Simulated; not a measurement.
# Nb2O5: field gradients as cell or settings change, part 4 of 4

Aim: follow the field gradients at the nuclei of Nb2O5 through further changes. The cell is a COD entry. Planned: ions relaxed at fixed cell; a check of preconditioner with chi_scale; functional r2SCAN at the relaxed positions; a check of xc_grid with lower_state_search.

DFT, PBE, plane-wave PAW, default files, scalar-relativistic, frozen cores, as far as a step names no other. The steps go on from the part before.

## 5. Trying other settings (basis.xc_grid = 1, scf.lower_state_search = off)

Contents of input.yaml:

```yaml
crystal:
  lattice:
    - [6.365, -2.44, 0.0]
    - [6.365, 2.44, 0.0]
    - [-1.44372, 0.0, 5.36929]
  atoms:
    - { symbol: Nb, position: [0.378, 0.902, 0.749] }
    - { symbol: Nb, position: [0.098, 0.622, 0.751] }
    - { symbol: Nb, position: [0.622, 0.098, 0.251] }
    - { symbol: Nb, position: [0.902, 0.378, 0.249] }
    - { symbol: O, position: [0.443, 0.335, 0.531] }
    - { symbol: O, position: [0.665, 0.557, 0.969] }
    - { symbol: O, position: [0.557, 0.665, 0.469] }
    - { symbol: O, position: [0.335, 0.443, 0.031] }
    - { symbol: O, position: [0.721, 0.869, 0.875] }
    - { symbol: O, position: [0.131, 0.279, 0.625] }
    - { symbol: O, position: [0.279, 0.131, 0.125] }
    - { symbol: O, position: [0.869, 0.721, 0.375] }
    - { symbol: O, position: [0.099, 0.901, 0.75] }
    - { symbol: O, position: [0.901, 0.099, 0.25] }
kpoints:
  mp_grid: { grid: [5, 5, 5] }
scf:
  occupations: { method: fermi_dirac, width: 0.02 }
  lower_state_search: "off"
hamiltonian:
  xc: pbe
  pseudopotentials: { kind: paw, frozen_core: stored }
output:
  forces: true
  stress: true
  populations: true
  efg: { quadrupole_moments_barn: { Nb: -0.32, O: -0.02558 } }
basis:
  xc_grid: 1
```

Launch:

```
> dft run input.yaml --threads 4 --pin off --max-ram 8192MiB --backend cpu --events-out ev --progress --plain --runs-dir out
```

Output:

```text
Warning: RAYON_NUM_THREADS=4 ignored (pool sized by the plan → 4); use --threads N
Nb: output.efg is read without spin–orbit coupling, which moves field gradients at and beside such atoms by some per cent and up to a factor of two; PAW files take it under magnetization.noncollinear and magnetization.spin_orbit
Engine: dft, x86_64-unknown-linux-gnu
Pseudopotentials: kind: paw
Pseudopotential: Nb, paw, valence charge 13, recommended cutoff 420 eV (normal), Nb.paw
Pseudopotential: O, paw, valence charge 6, recommended cutoff 420 eV (normal), O.paw
Functional definition: PBE
  parameter kappa = 0.804
  parameter beta = 0.06672455060314922
  exchange = pbe_x(kappa = kappa, mu = beta*pi^2/3)
  correlation = pbe_c(beta = beta)
Crystal: 14 atoms, lattice volume = 166.777 Å³
Basis set: ecut = 420 eV, 3265 PW (Γ)
Bands: 70, of which v1, the nominal top of the filled ones, is band 56 counted from 1 (55 counted from 0)
Symmetry: 4 space group operations
Space group: C2/c (ITA 15), of the structure as read, at distance tolerance 5.5e-5 Å
k-points: 39 of 125
Non-local potential: Nb, projectors of the file, l = 0: 3, l = 1: 2, l = 2: 2, l = 3: 1
Non-local potential: O, projectors of the file, l = 0: 2, l = 1: 2, l = 2: 1
PAW form: soft (Blöchl's): semilocal exchange-correlation on the pseudo side does not see the compensation charge
PAW one-centre angular grid: Nb, 590 points (default); XC on 64 Gauss nodes
PAW one-centre angular grid: O, 110 points (default); XC on 64 Gauss nodes
Initial density: superposition of atomic densities (neutral atoms: chi_scale 0, normalization atom), corrected by the library's trained network
Initial wavefunctions: pseudopotential atomic-orbital guess
Functional: x = pbe(κ = 0.804, μ = 0.2195149727645171), c = pbe(β = 0.06672455060314922)
SCF iter   1: F=—  HF=-23895.725051 eV  |F-HF|=—  |Δ(HF+E_count)|=         —  Δρ=5.51e-3  dr2=4.32e-2  ethr=1.77e-3  ⟨swp⟩=6.0  Hψ=10073  notcnv=0  defer=74
preconditioner: auto → Resta (q_TF=auto, 2.553 Å⁻¹)  ε∞=6.8  [insulator: Δε(μ)=2.630 eV  Ē_g=10.647 eV  σ=0.020 eV  W_gap=1.00  n_scr=40 (ndim 8)  ℏωp=25.7 eV  f_vac=0.042  D(μ)=0.00/eV (n_scr^D=0)  ε∞_Penn≈6.8]
SCF iter   2: F=—  HF=-23895.722909 eV  |F-HF|=—  |Δ(HF+E_count)|=   2.14e-3  Δρ=2.93e-3  dr2=7.03e-3  ethr=3.86e-5  ⟨swp⟩=2.0  Hψ=4634  notcnv=0  defer=293
SCF iter   3: F=—  HF=-23895.722642 eV  |F-HF|=—  |Δ(HF+E_count)|=   2.67e-4  Δρ=1.38e-3  dr2=1.50e-3  ethr=6.28e-6  ⟨swp⟩=2.0  Hψ=3982  notcnv=0  defer=293
SCF iter   4: F=—  HF=-23895.723142 eV  |F-HF|=—  |Δ(HF+E_count)|=   5.00e-4  Δρ=3.89e-4  dr2=2.27e-4  ethr=1.34e-6  ⟨swp⟩=2.5  Hψ=3863  notcnv=0  defer=293
SCF iter   5: F=—  HF=-23895.723159 eV  |F-HF|=—  |Δ(HF+E_count)|=   1.70e-5  Δρ=1.24e-4  dr2=2.98e-5  ethr=2.03e-7  ⟨swp⟩=2.0  Hψ=3793  notcnv=0  defer=293
SCF iter   6: F=—  HF=-23895.723314 eV  |F-HF|=—  |Δ(HF+E_count)|=   1.55e-4  Δρ=3.79e-5  dr2=2.91e-6  ethr=2.66e-8  ⟨swp⟩=2.0  Hψ=3625  notcnv=0  defer=293
SCF iter   7: F=—  HF=-23895.723316 eV  |F-HF|=—  |Δ(HF+E_count)|=   1.54e-6  Δρ=1.65e-5  dr2=4.23e-7  ethr=2.60e-9  ⟨swp⟩=2.0  Hψ=3780  notcnv=0  defer=293
SCF iter   8: F=—  HF=-23895.723316 eV  |F-HF|=—  |Δ(HF+E_count)|=   9.44e-8  Δρ=9.78e-6  dr2=1.39e-7  ethr=8.93e-11  ⟨swp⟩=10.4  Hψ=10964  notcnv=0
SCF iter   9: F=-23895.723316 eV  HF=-23895.723316 eV  |F-HF|=2.26e-9  |Δ(HF+E_count)|=   1.20e-8  Δρ=2.91e-6  dr2=1.37e-8  ethr=8.93e-11  ⟨swp⟩=4.0  Hψ=7823  notcnv=0
SCF 1 converged in 9 iterations: F = -23895.723316 eV  dr2 = 1.37e-8
SCF converged after 9 iterations
Free energy (F): -23895.723316 eV
Harris-Foulkes:  -23895.723316 eV  (|F-HF|=2.26e-9)
Internal energy: -23895.723316 eV  (E = F + TS)
E sigma→0 (E₀):  -23895.723316 eV
Fermi energy:    9.808748 eV
--- Per-component energies (eV) ---
  E_band       = -704.435237
  E_kinetic    = 3328.642992
  E_local      = -7473.790130  (includes V_loc(G=0)·N_el)
  E_nonlocal   = 938.036851
  E_hartree    = 2537.360266
  E_xc         = -1440.046670
  E_vxc        = -1792.665341  (∫ρ·V_xc dr)
  E_paw        = -13867.869991  (= ΣΔE_a)
  E_vpaw       = -779.403749  (= ΣTr[D̂ρ^β])
  E_aug_tail   = 0.024661  (compensation charges beyond the density's cutoff)
  E_ewald      = -7918.081294
  E_smearing   = -0.000000  (= −TS)
  E_closure    = -0.000000  (closes the sum)
  Σ components = -23895.723316   (vs F -23895.723316, Δ=0.00e0)
--- Forces (eV/Å), atoms counted from 1 ---
  atom   1  Nb     0.06034652    -0.33540341    -0.18882483
  atom   2  Nb    -0.06034652    -0.33540341     0.18882483
  atom   3  Nb    -0.06034652     0.33540341     0.18882483
  atom   4  Nb     0.06034652     0.33540341    -0.18882483
  atom   5  O      0.18202238    -0.19463168    -0.14214894
  atom   6  O     -0.18202238    -0.19463168     0.14214894
  atom   7  O     -0.18202238     0.19463168     0.14214894
  atom   8  O      0.18202238     0.19463168    -0.14214894
  atom   9  O      0.02792103    -0.02758928    -0.10766712
  atom  10  O     -0.02792103    -0.02758928     0.10766712
  atom  11  O     -0.02792103     0.02758928     0.10766712
  atom  12  O      0.02792103     0.02758928    -0.10766712
  atom  13  O      0.00000000     0.11250110     0.00000000
  atom  14  O      0.00000000    -0.11250110     0.00000000
  max |Σ_I F_I| component: 5.55e-17 eV/Å
--- Stress (GPa, compression-positive) ---
        7.670732       0.000000       0.253249
        0.000000       5.239555       0.000000
        0.253248       0.000000       4.021639
  P = ⅓ Tr σ = 5.6440 GPa (56.440 kbar)
--- PAW observables at the nuclei: V_zz in 10²¹ V/m², potentials from the cell's mean, atoms counted from 1 ---
  atom   1  Nb V_zz =    +6.492494   η = 0.4910   by run symmetry: allowed   C_q = -50.2361 MHz
            electrostatic potential = -6134.140583 V   contact ρ = none
  atom   2  Nb V_zz =    +6.492494   η = 0.4910   by run symmetry: allowed   C_q = -50.2361 MHz
            electrostatic potential = -6134.140583 V   contact ρ = none
  atom   3  Nb V_zz =    +6.492494   η = 0.4910   by run symmetry: allowed   C_q = -50.2361 MHz
            electrostatic potential = -6134.140583 V   contact ρ = none
  atom   4  Nb V_zz =    +6.492494   η = 0.4910   by run symmetry: allowed   C_q = -50.2361 MHz
            electrostatic potential = -6134.140583 V   contact ρ = none
  atom   5  O  V_zz =    +1.132756   η = 0.8805   by run symmetry: allowed   C_q = -0.7006 MHz
            electrostatic potential = -625.323845 V   contact ρ = none
  atom   6  O  V_zz =    +1.132756   η = 0.8805   by run symmetry: allowed   C_q = -0.7006 MHz
            electrostatic potential = -625.323845 V   contact ρ = none
  atom   7  O  V_zz =    +1.132756   η = 0.8805   by run symmetry: allowed   C_q = -0.7006 MHz
            electrostatic potential = -625.323845 V   contact ρ = none
  atom   8  O  V_zz =    +1.132756   η = 0.8805   by run symmetry: allowed   C_q = -0.7006 MHz
            electrostatic potential = -625.323845 V   contact ρ = none
  atom   9  O  V_zz =    -3.487038   η = 0.2558   by run symmetry: allowed   C_q = +2.1568 MHz
            electrostatic potential = -625.151897 V   contact ρ = none
  atom  10  O  V_zz =    -3.487038   η = 0.2558   by run symmetry: allowed   C_q = +2.1568 MHz
            electrostatic potential = -625.151897 V   contact ρ = none
  atom  11  O  V_zz =    -3.487038   η = 0.2558   by run symmetry: allowed   C_q = +2.1568 MHz
            electrostatic potential = -625.151897 V   contact ρ = none
  atom  12  O  V_zz =    -3.487038   η = 0.2558   by run symmetry: allowed   C_q = +2.1568 MHz
            electrostatic potential = -625.151897 V   contact ρ = none
  atom  13  O  V_zz =    -2.105869   η = 0.9207   by run symmetry: allowed   C_q = +1.3025 MHz
            electrostatic potential = -625.107730 V   contact ρ = none
  atom  14  O  V_zz =    -2.105869   η = 0.9207   by run symmetry: allowed   C_q = +1.3025 MHz
            electrostatic potential = -625.107730 V   contact ρ = none
--- Band table (eV; the first three rows and the last of 39) ---
  k-point 0: bands = ["-46.0577", "-46.0386", "-46.0378", "-46.0344", "-22.4471", "-22.4362", "-22.4312", "-22.3990", "-22.3441", "-22.2711", "-22.1931", "-22.1461", "-22.1369", "-22.1340", "-22.1246", "-22.0963", "-9.1128", "-8.4189", "-8.3351", "-8.1777", "-7.8465", "-7.7245", "-7.4000", "-7.2207", "-7.1290", "-7.1110", "3.2700", "3.3634", "3.7439", "3.7698", "4.0233", "4.0459", "4.0585", "4.3868", "4.4844", "5.0661", "5.1217", "5.3321", "5.3447", "6.1032", "6.1313", "6.2859", "6.7158", "6.7250", "6.9135", "6.9165", "6.9652", "7.1086", "7.3286", "7.3383", "7.5221", "7.8006", "7.8164", "7.9178", "8.0728", "8.4601", "11.7358", "11.7963", "12.1509", "12.2203", "12.3901", "12.4766", "12.7995", "13.0308", "13.2306", "13.3050", "13.9568", "14.3321", "15.0829", "15.5325"]
  k-point 1: bands = ["-46.0560", "-46.0405", "-46.0380", "-46.0340", "-22.4333", "-22.4283", "-22.4157", "-22.3831", "-22.3405", "-22.2810", "-22.2062", "-22.1724", "-22.1452", "-22.1434", "-22.1201", "-22.0956", "-9.0024", "-8.3852", "-8.2456", "-8.1230", "-7.8234", "-7.7267", "-7.4850", "-7.3141", "-7.2385", "-7.1991", "3.4084", "3.4157", "3.7164", "3.7721", "3.9917", "4.2171", "4.2971", "4.6364", "4.6487", "4.9892", "5.0167", "5.4191", "5.4747", "5.6600", "5.7648", "6.2824", "6.5248", "6.6722", "6.8101", "7.0020", "7.0496", "7.0556", "7.2056", "7.3243", "7.4044", "7.7565", "7.8126", "7.9608", "8.0479", "8.4263", "11.7888", "11.9558", "12.0803", "12.1982", "12.3762", "12.6478", "12.7706", "13.1345", "13.4006", "13.4276", "13.8927", "14.1591", "15.2235", "15.7198"]
  k-point 2: bands = ["-46.0516", "-46.0459", "-46.0363", "-46.0346", "-22.4126", "-22.4119", "-22.3747", "-22.3465", "-22.3397", "-22.3049", "-22.2307", "-22.2177", "-22.1641", "-22.1616", "-22.1094", "-22.0994", "-8.7214", "-8.4389", "-8.0450", "-8.0096", "-7.7402", "-7.6484", "-7.6107", "-7.5194", "-7.4981", "-7.4181", "3.5843", "3.6355", "3.7122", "3.7591", "4.2697", "4.4564", "4.5023", "4.7389", "4.7860", "5.0905", "5.1286", "5.2186", "5.4891", "5.5028", "5.7867", "6.0861", "6.1357", "6.3507", "6.4965", "6.5907", "6.8913", "6.9784", "7.1011", "7.2613", "7.5883", "7.8405", "7.8770", "7.9186", "8.1118", "8.2973", "11.8624", "11.9596", "12.1619", "12.2225", "12.5826", "12.6980", "13.0286", "13.3392", "13.5305", "13.5924", "13.6642", "13.8474", "15.3653", "15.5610"]
  k-point 38: bands = ["-46.0473", "-46.0446", "-46.0400", "-46.0366", "-22.4152", "-22.3969", "-22.3891", "-22.3661", "-22.2961", "-22.2804", "-22.2216", "-22.2001", "-22.1803", "-22.1678", "-22.1417", "-22.1246", "-8.5462", "-8.3660", "-8.2345", "-8.1606", "-7.8055", "-7.7481", "-7.6029", "-7.4908", "-7.3728", "-7.2677", "3.4050", "3.4487", "3.5691", "3.7450", "4.2292", "4.3695", "4.5023", "4.6905", "4.8404", "5.0350", "5.1023", "5.3059", "5.4326", "5.7096", "6.0497", "6.1978", "6.4275", "6.6352", "6.6874", "6.8275", "6.8520", "6.9742", "7.1089", "7.2556", "7.3787", "7.6393", "7.8874", "7.9794", "8.0427", "8.1388", "11.2609", "11.3949", "12.2234", "12.4910", "12.6113", "12.8405", "13.1237", "13.2033", "13.3931", "13.7297", "13.9873", "14.0230", "14.8685", "15.1127"]
--- Löwdin populations: 14 sites ---
  site symbol       q [e]
     0     Nb     11.4438
     1     Nb     11.4438
     2     Nb     11.4438
     3     Nb     11.4438
     4      O      6.5013
     5      O      6.5013
     6      O      6.5013
     7      O      6.5013
     8      O      6.6477
     9      O      6.6477
    10      O      6.6477
    11      O      6.6477
    12      O      6.5360
    13      O      6.5360
  spilling = 0.004968 (of n_electrons = 112.000000)
```

Run time: 9.6 s. Hardware: 4 threads of Intel Xeon Platinum 8488C (Sapphire Rapids), shared host; peak memory 0.82 GiB.

At the end: gap on the mesh 2.68 eV, largest force 0.390 eV/Å, pressure 5.6 GPa.

Beside the values of step 1 (V_zz in 10²¹ V/m²):

| site | atoms | V_zz, PBE, rigid cores | V_zz, new settings | η, PBE, rigid cores | η, new settings |
| --- | --- | --- | --- | --- | --- |
| Nb | 1, 2, 3, … | 6.49 | 6.49 | 0.49 | 0.49 |
| O5 | 5, 6, 7, … | 1.13 | 1.13 | 0.88 | 0.88 |
| O9 | 9, 10, 11, … | -3.49 | -3.49 | 0.26 | 0.26 |
| O13 | 13, 14 | -2.11 | -2.11 | 0.92 | 0.92 |

The sizes of the gradients above 0.15 moved by less than 0.1 % at any site. The free energy stayed within 0.1 meV/atom.

## 6. Spectra that follow from step 4

These are for the changed cell of step 4 (functional r2SCAN at the relaxed positions, ions not relaxed; gap on the mesh 3.12 eV, largest force 0.169 eV/Å, pressure 0.4 GPa).

¹⁷O (I = 5/2, Q = -25.58 mb) at 9.40 T, Larmor frequency 54.3 MHz. Second-order quadrupolar shifts of the central transition; chemical shifts are not computed, so all sites share one zero.

| site | count | C_Q (MHz) | η | ν_Q (MHz) | δ_QIS (ppm) |
| --- | --- | --- | --- | --- | --- |
| O5 | 4 | -0.836 | 0.73 | 0.125 | -1.7 |
| O9 | 4 | 2.24 | 0.34 | 0.336 | -10.6 |
| O13 | 2 | 1.43 | 0.98 | 0.214 | -5.5 |

¹⁷O central transition, under fast magic-angle spinning:

kHz, intensity and a bar:
```
     -1.5          0 
     -1.4          1 
     -1.3          2 
     -1.2          2 #
     -1.1          2 #
     -1.0          6 ##
     -0.9          9 ###
     -0.8         15 ####
     -0.7         17 #####
     -0.7         15 ####
     -0.6         18 #####
     -0.5         20 ######
     -0.4         31 #########
     -0.3         37 ###########
     -0.2         38 ###########
     -0.1        100 ##############################
      0.0         53 ################
      0.1          1
```

## 7. Results

The summary covers parts 1 to 4.

```
                                                                                     quantity                                                                                                        value
                                                                               state (step 1)                                          gap on the mesh 2.68 eV, largest force 0.390 eV/Å, pressure 5.6 GPa
                                                             V_zz by site, step 1 (10²¹ V/m²)                                                                        Nb 6.49, O5 1.13, O9 -3.49, O13 -2.11
                                                                  largest C_Q in size, step 1                                                                                         50.2 MHz, ⁹³Nb at Nb
                                           step 2 (ions relaxed at fixed cell) against step 1    6 % in the median, 15 % at the site that moves most (small gradients counted from 0.15; O5, 1.13 to 1.30)
step 3 (scf.mixing.preconditioner = none, scf.initial_density.chi_scale = 0.0) against step 1                                                                                  less than 0.1 % at any site
                                                    step 4 (functional r2SCAN) against step 2  4 % in the median, 5 % at the site that moves most (small gradients counted from 0.15; O13, -2.21 to -2.31)
                      step 5 (basis.xc_grid = 1, scf.lower_state_search = off) against step 1                                                                                  less than 0.1 % at any site
```

The largest gradient sits at Nb (6 O at 1.81–2.19 Å). Moves of at most 0.04 Å on relaxation changed gradients by up to 15 % at the worst site (6 % in the median) (gradients over 0.15 counted), a moderate change. Between PBE, rigid cores and r2SCAN, rigid cores the gradients differ by up to 5 %. For step 4: at 9.40 T the ¹⁷O line of the largest coupling listed spans about 1.3 kHz under magic-angle spinning and 3.8 kHz static, from the quadrupolar part alone (no shift anisotropy). At this cell the PBE pressure is 6 GPa, so with PBE the cell would grow if it were relaxed. The largest force is 0.4 eV/Å, so the atoms aren't at the calculated equilibrium and relaxing them would move these values. The program warns that gradients near heavy atoms lack spin–orbit coupling.

These are semilocal Kohn-Sham gaps, which aren't the measured quantity. Such gaps usually fall short of the measured ones.
